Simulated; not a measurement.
**ThAs: how the settings move a relaxation**

Question: which choices in the input matter for ThAs?

Computed with an electronic-structure code (reference: DFT, LDA, PAW with the program's default frozen-core files, scalar-relativistic; relaxation of atoms, unless a step's input says otherwise).

## Step 1: The system as given

It takes space group Fm-3m (No. 225, cubic). Conventional cell: a = 5.972 Å, b = 5.972 Å, c = 5.972 Å, α = 90.00°, β = 90.00°, γ = 90.00°. Th (site symmetry m-3m) has 6 As at 2.99 Å as nearest neighbours. As (site symmetry m-3m) is surrounded by 6 Th at 2.99 Å.

As a file:

```xyz
2
Lattice="0.0000 2.9860 2.9860 2.9860 0.0000 2.9860 2.9860 2.9860 0.0000" Properties=species:S:1:pos:R:3 pbc="T T T"
Th    0.0000    0.0000    0.0000
As    2.9860    2.9860    2.9860
```

## Step 2: The reference run

File input.yaml:

```yaml
crystal:
  lattice:
    - [0.0, 2.986, 2.986]
    - [2.986, 0.0, 2.986]
    - [2.986, 2.986, 0.0]
  atoms:
    - { symbol: Th, position: [0.0, 0.0, 0.0] }
    - { symbol: As, position: [0.5, 0.5, 0.5] }
kpoints:
  mp_grid: { grid: [10, 10, 10] }
scf:
  occupations: { method: fermi_dirac, width: 0.1 }
hamiltonian:
  xc: lda
  pseudopotentials: { kind: paw }
relax:
  f_tol: 0.002
  max_steps: 80
output:
  forces: true
  stress: true
```

Started as:

```sh
$ dft run input.yaml --threads 1 --pin off --max-ram 3072MiB --backend cpu --events-out ev --progress --plain --runs-dir out
```

From the output:

```text
[...]
Basis set: ecut = 420 eV, 1037 PW (Γ)
[...]
k-points: 47 of 1000
[...]
SCF iter   1: F=—  HF=-17648.852720 eV  |F-HF|=—  |Δ(HF+E_count)|=         —  Δρ=4.11e-3  dr2=6.60e-3  ethr=1.77e-3  ⟨swp⟩=4.1  Hψ=3367  notcnv=0
preconditioner: auto → Kerker (q_TF=auto, 2.436 Å⁻¹)  [metal: Δε(μ)=0.023 eV  Ē_g=11.256 eV  σ=0.100 eV  W_gap=0.06  n_scr=14 (ndim 8)  ℏωp=19.7 eV  f_vac=0.000  D(μ)=1.33/eV (n_scr^D=14)]
SCF iter   2: F=—  HF=-17648.850665 eV  |F-HF|=—  |Δ(HF+E_count)|=   2.05e-3  Δρ=2.26e-3  dr2=2.22e-3  ethr=2.45e-5  ⟨swp⟩=2.4  Hψ=1680  notcnv=0
[...]
SCF iter   6: F=—  HF=-17648.849805 eV  |F-HF|=—  |Δ(HF+E_count)|=   6.27e-7  Δρ=1.31e-5  dr2=1.09e-7  ethr=3.70e-10  ⟨swp⟩=5.0  Hψ=3115  notcnv=0
SCF iter   7: F=-17648.849805 eV  HF=-17648.849805 eV  |F-HF|=4.02e-9  |Δ(HF+E_count)|=   3.89e-8  Δρ=3.14e-6  dr2=6.30e-9  ethr=3.70e-10  ⟨swp⟩=4.0  Hψ=2970  notcnv=0
[...]
relax step   1: F+E_penalty+E_count = -17648.84980488 eV  Δ(F+E_penalty+E_count) = +0.000e0 eV  max|allowed force component| = 3.418e-30 eV/Å  Δτ_max = 0.0000 Å  (7 SCF iters, accepted)
SCF converged after 7 iterations
Free energy (F): -17648.849805 eV
[...]
E sigma→0 (E₀):  -17648.828356 eV
[...]
Fermi energy:    13.642768 eV
[...]
  P = ⅓ Tr σ = -3.1510 GPa (-31.510 kbar)
--- Relaxed structure (1 steps of the walk, 1 accepted, 0 SCFs on fresh bases) ---
[...]
```

Run time: 3.1 s. Hardware: 1 thread of Arm Neoverse V1, shared host; peak memory 0.35 GiB.

## Step 3: Variant: mixing.algorithm msr1, mixing.beta 0.3, mixing.ndim 2

Edit input.yaml of step 2 so:

```diff
@@ -12,2 +12,3 @@
   occupations: { method: fermi_dirac, width: 0.1 }
+  mixing: { algorithm: msr1, beta: 0.3, ndim: 2 }
 hamiltonian:
```

Started as:

```sh
$ dft run input.yaml --threads 1 --pin off --max-ram 3072MiB --backend cpu --events-out ev --progress --plain --runs-dir out
```

Standard output:

```text
Warning: output.stress: scf.convergence.dr2_threshold = 1e-7 eV (the SCF's general default) is looser than the 2e-10 eV advised for a printed stress (1e-10 eV for each atom of the cell: 2). What an SCF threshold leaves in a stress goes as its square root, and in the free energy as the threshold itself, and one threshold admits the most on a small cell: of the crystals measured, under no hybrid functional and no lock of the moments, on runs that ended without the residual-converged pass, on stresses that held no estimate of that error, the worst erred by over 100 MPa in a component at 1e-7 eV an atom and by under 5 at 1e-10. Every solve of this run answers to scf.convergence.dr2_threshold, and the tensor of one is reported: a single SCF on the reported geometry and on this run's grids (its basis.xc_grid and basis.ecutrho_ratio typed), with scf.convergence.dr2_threshold at 2e-10 eV or tighter, prints it and tightens no other solve. Else set scf.convergence.dr2_threshold to 2e-10 eV or tighter. The threshold is an SCF's pass mark: one that does not reach it within its budget of iterations ends unconverged, or closes short of it on a stop that the run arms, and scf.convergence.dr2_threshold's page says what that costs each kind of run
Engine: dft
Pseudopotentials: kind: paw
Pseudopotential: Th, paw, valence charge 12, recommended cutoff 420 eV (normal), Th.paw
Pseudopotential: As, paw, valence charge 15, recommended cutoff 420 eV (normal), As.paw
Functional definition: SPW92
  exchange = slater_x
  correlation = pw_c
Crystal: 2 atoms, lattice volume = 53.248 Å³
Basis set: ecut = 420 eV, 1037 PW (Γ)
Bands: 18, of which v1, the nominal top of the filled ones, is band 14 counted from 1 (13 counted from 0)
Symmetry: 48 space group operations
Space group: Fm-3m (ITA 225), of the structure as read, at distance tolerance 3.8e-5 Å
k-points: 47 of 1000
Non-local potential: Th, projectors of the file, l = 0: 3, l = 1: 2, l = 2: 2, l = 3: 3
Non-local potential: As, projectors of the file, l = 0: 2, l = 1: 2, l = 2: 3, l = 3: 1
PAW form: soft (Blöchl's): semilocal exchange-correlation on the pseudo side does not see the compensation charge
PAW frozen core: Th, regenerated for the run's functional, and the local potential with it (the file was generated under x = pbe(κ = 0.804, μ = 0.2195149727645171), c = pbe(β = 0.06672455060314922))
PAW frozen core: As, regenerated for the run's functional, and the local potential with it (the file was generated under x = pbe(κ = 0.804, μ = 0.2195149727645171), c = pbe(β = 0.06672455060314922))
PAW one-centre angular grid: Th, 590 points (default); XC on 64 Gauss nodes
PAW one-centre angular grid: As, 590 points (default); XC on 64 Gauss nodes
Initial density: superposition of atomic densities (neutral atoms: chi_scale 0, normalization atom), corrected by the library's trained network
Initial wavefunctions: pseudopotential atomic-orbital guess
Functional: x = slater, c = lda
SCF iter   1: F=—  HF=-17648.852720 eV  |F-HF|=—  |Δ(HF+E_count)|=         —  Δρ=4.11e-3  dr2=6.60e-3  ethr=1.77e-3  ⟨swp⟩=4.1  Hψ=3367  notcnv=0
preconditioner: auto → Kerker (q_TF=auto, 2.436 Å⁻¹)  [metal: Δε(μ)=0.023 eV  Ē_g=11.256 eV  σ=0.100 eV  W_gap=0.06  n_scr=14 (ndim 2)  ℏωp=19.7 eV  f_vac=0.000  D(μ)=1.33/eV (n_scr^D=14)]
SCF iter   2: F=—  HF=-17648.851330 eV  |F-HF|=—  |Δ(HF+E_count)|=   1.39e-3  Δρ=3.02e-3  dr2=3.71e-3  ethr=2.45e-5  ⟨swp⟩=2.1  Hψ=1436  notcnv=0
SCF iter   3: F=—  HF=-17648.849860 eV  |F-HF|=—  |Δ(HF+E_count)|=   1.47e-3  Δρ=4.65e-4  dr2=8.07e-5  ethr=1.37e-5  ⟨swp⟩=2.0  Hψ=1691  notcnv=0
SCF iter   4: F=—  HF=-17648.849820 eV  |F-HF|=—  |Δ(HF+E_count)|=   3.98e-5  Δρ=1.35e-4  dr2=1.02e-5  ethr=2.99e-7  ⟨swp⟩=2.0  Hψ=1430  notcnv=0
SCF iter   5: F=—  HF=-17648.849806 eV  |F-HF|=—  |Δ(HF+E_count)|=   1.35e-5  Δρ=8.76e-5  dr2=4.46e-6  ethr=3.77e-8  ⟨swp⟩=2.0  Hψ=1437  notcnv=0
SCF iter   6: F=—  HF=-17648.849805 eV  |F-HF|=—  |Δ(HF+E_count)|=   1.22e-6  Δρ=3.61e-5  dr2=8.87e-7  ethr=1.65e-8  ⟨swp⟩=2.5  Hψ=1440  notcnv=0
SCF iter   7: F=—  HF=-17648.849805 eV  |F-HF|=—  |Δ(HF+E_count)|=   9.96e-8  Δρ=1.74e-5  dr2=2.22e-7  ethr=3.29e-9  ⟨swp⟩=2.0  Hψ=1431  notcnv=0
SCF iter   8: F=-17648.849805 eV  HF=-17648.849805 eV  |F-HF|=5.51e-8  |Δ(HF+E_count)|=   1.82e-7  Δρ=9.17e-6  dr2=6.73e-8  ethr=3.70e-10  ⟨swp⟩=4.8  Hψ=2973  notcnv=0
SCF 1 converged in 8 iterations: F = -17648.849805 eV  dr2 = 6.73e-8
relax step   1: F+E_penalty+E_count = -17648.84980486 eV  Δ(F+E_penalty+E_count) = +0.000e0 eV  max|allowed force component| = 3.747e-30 eV/Å  Δτ_max = 0.0000 Å  (8 SCF iters, accepted)
SCF converged after 8 iterations
Free energy (F): -17648.849805 eV
Harris-Foulkes:  -17648.849805 eV  (|F-HF|=5.51e-8)
Internal energy: -17648.806905 eV  (E = F + TS)
E sigma→0 (E₀):  -17648.828355 eV
Entropy (-TS):   -0.042900 eV (-21.450 meV/atom)
Fermi energy:    13.642714 eV
--- Per-component energies (eV) ---
  E_band       = -210.839138
  E_kinetic    = 330.673502
  E_local      = -2154.833486  (includes V_loc(G=0)·N_el)
  E_nonlocal   = -503.363426
  E_hartree    = 1099.611942
  E_xc         = -466.355197
  E_vxc        = -259.919650  (∫ρ·V_xc dr)
  E_paw        = -13444.250906  (= ΣΔE_a)
  E_vpaw       = 177.385905  (= ΣTr[D̂ρ^β])
  E_aug_tail   = 0.000009  (compensation charges beyond the density's cutoff)
  E_ewald      = -2512.605453
  E_core_change = 2.316109  (= ΣΔE_core)
  E_smearing   = -0.042900  (= −TS)
  E_closure    = 0.000000  (closes the sum)
  Σ components = -17648.849805   (vs F -17648.849805, Δ=0.00e0)
--- Forces (eV/Å), atoms counted from 1 ---
  atom   1  Th    -0.00000000     0.00000000    -0.00000000
  atom   2  As     0.00000000    -0.00000000    -0.00000000
  max |Σ_I F_I| component: 2.76e-30 eV/Å
--- Stress (GPa, compression-positive) ---
       -3.151077       0.000000       0.000000
       -0.000000      -3.151077      -0.000000
        0.000000      -0.000000      -3.151077
  P = ⅓ Tr σ = -3.1511 GPa (-31.511 kbar)
--- Relaxed structure (1 steps of the walk, 1 accepted, 0 SCFs on fresh bases) ---
  F+E_penalty+E_count = -17648.84980486 eV   max|allowed force component| = 3.747e-30 eV/Å
  atoms:
    - { symbol: Th, position: [0.0, 0.0, 0.0] }
    - { symbol: As, position: [0.5, 0.5, 0.5] }
```

Wall time 3.2 s (1 thread of Arm Neoverse V1, shared host); peak memory 0.35 GiB.

Same state: the changed mixing leaves the energy within 0.5 meV/atom. Cost: 8 SCF cycles against 7.

## Step 4: All runs together

| run | ending | energy change | pressure (GPa) | gap (eV) | force (eV/Å) | cycles | time |
| --- | --- | --- | --- | --- | --- | --- | --- |
| reference | converged | 0 | -3.2 | 0.00 | 0.00 | 7 | 3.1 s |
| 1: mixing.algorithm msr1, mixing.beta 0.3, mixing.ndim 2 | converged | 0.0 meV/atom | -3.2 | 0.00 | 0.00 | 8 | 3.2 s |

What this shows: The changed mixing doesn't alter the result here (within 0.5 meV/atom). Cost: 8 SCF cycles against 7. Symmetry fixes the atoms and the cell is held, so no setting can move this relaxation. 
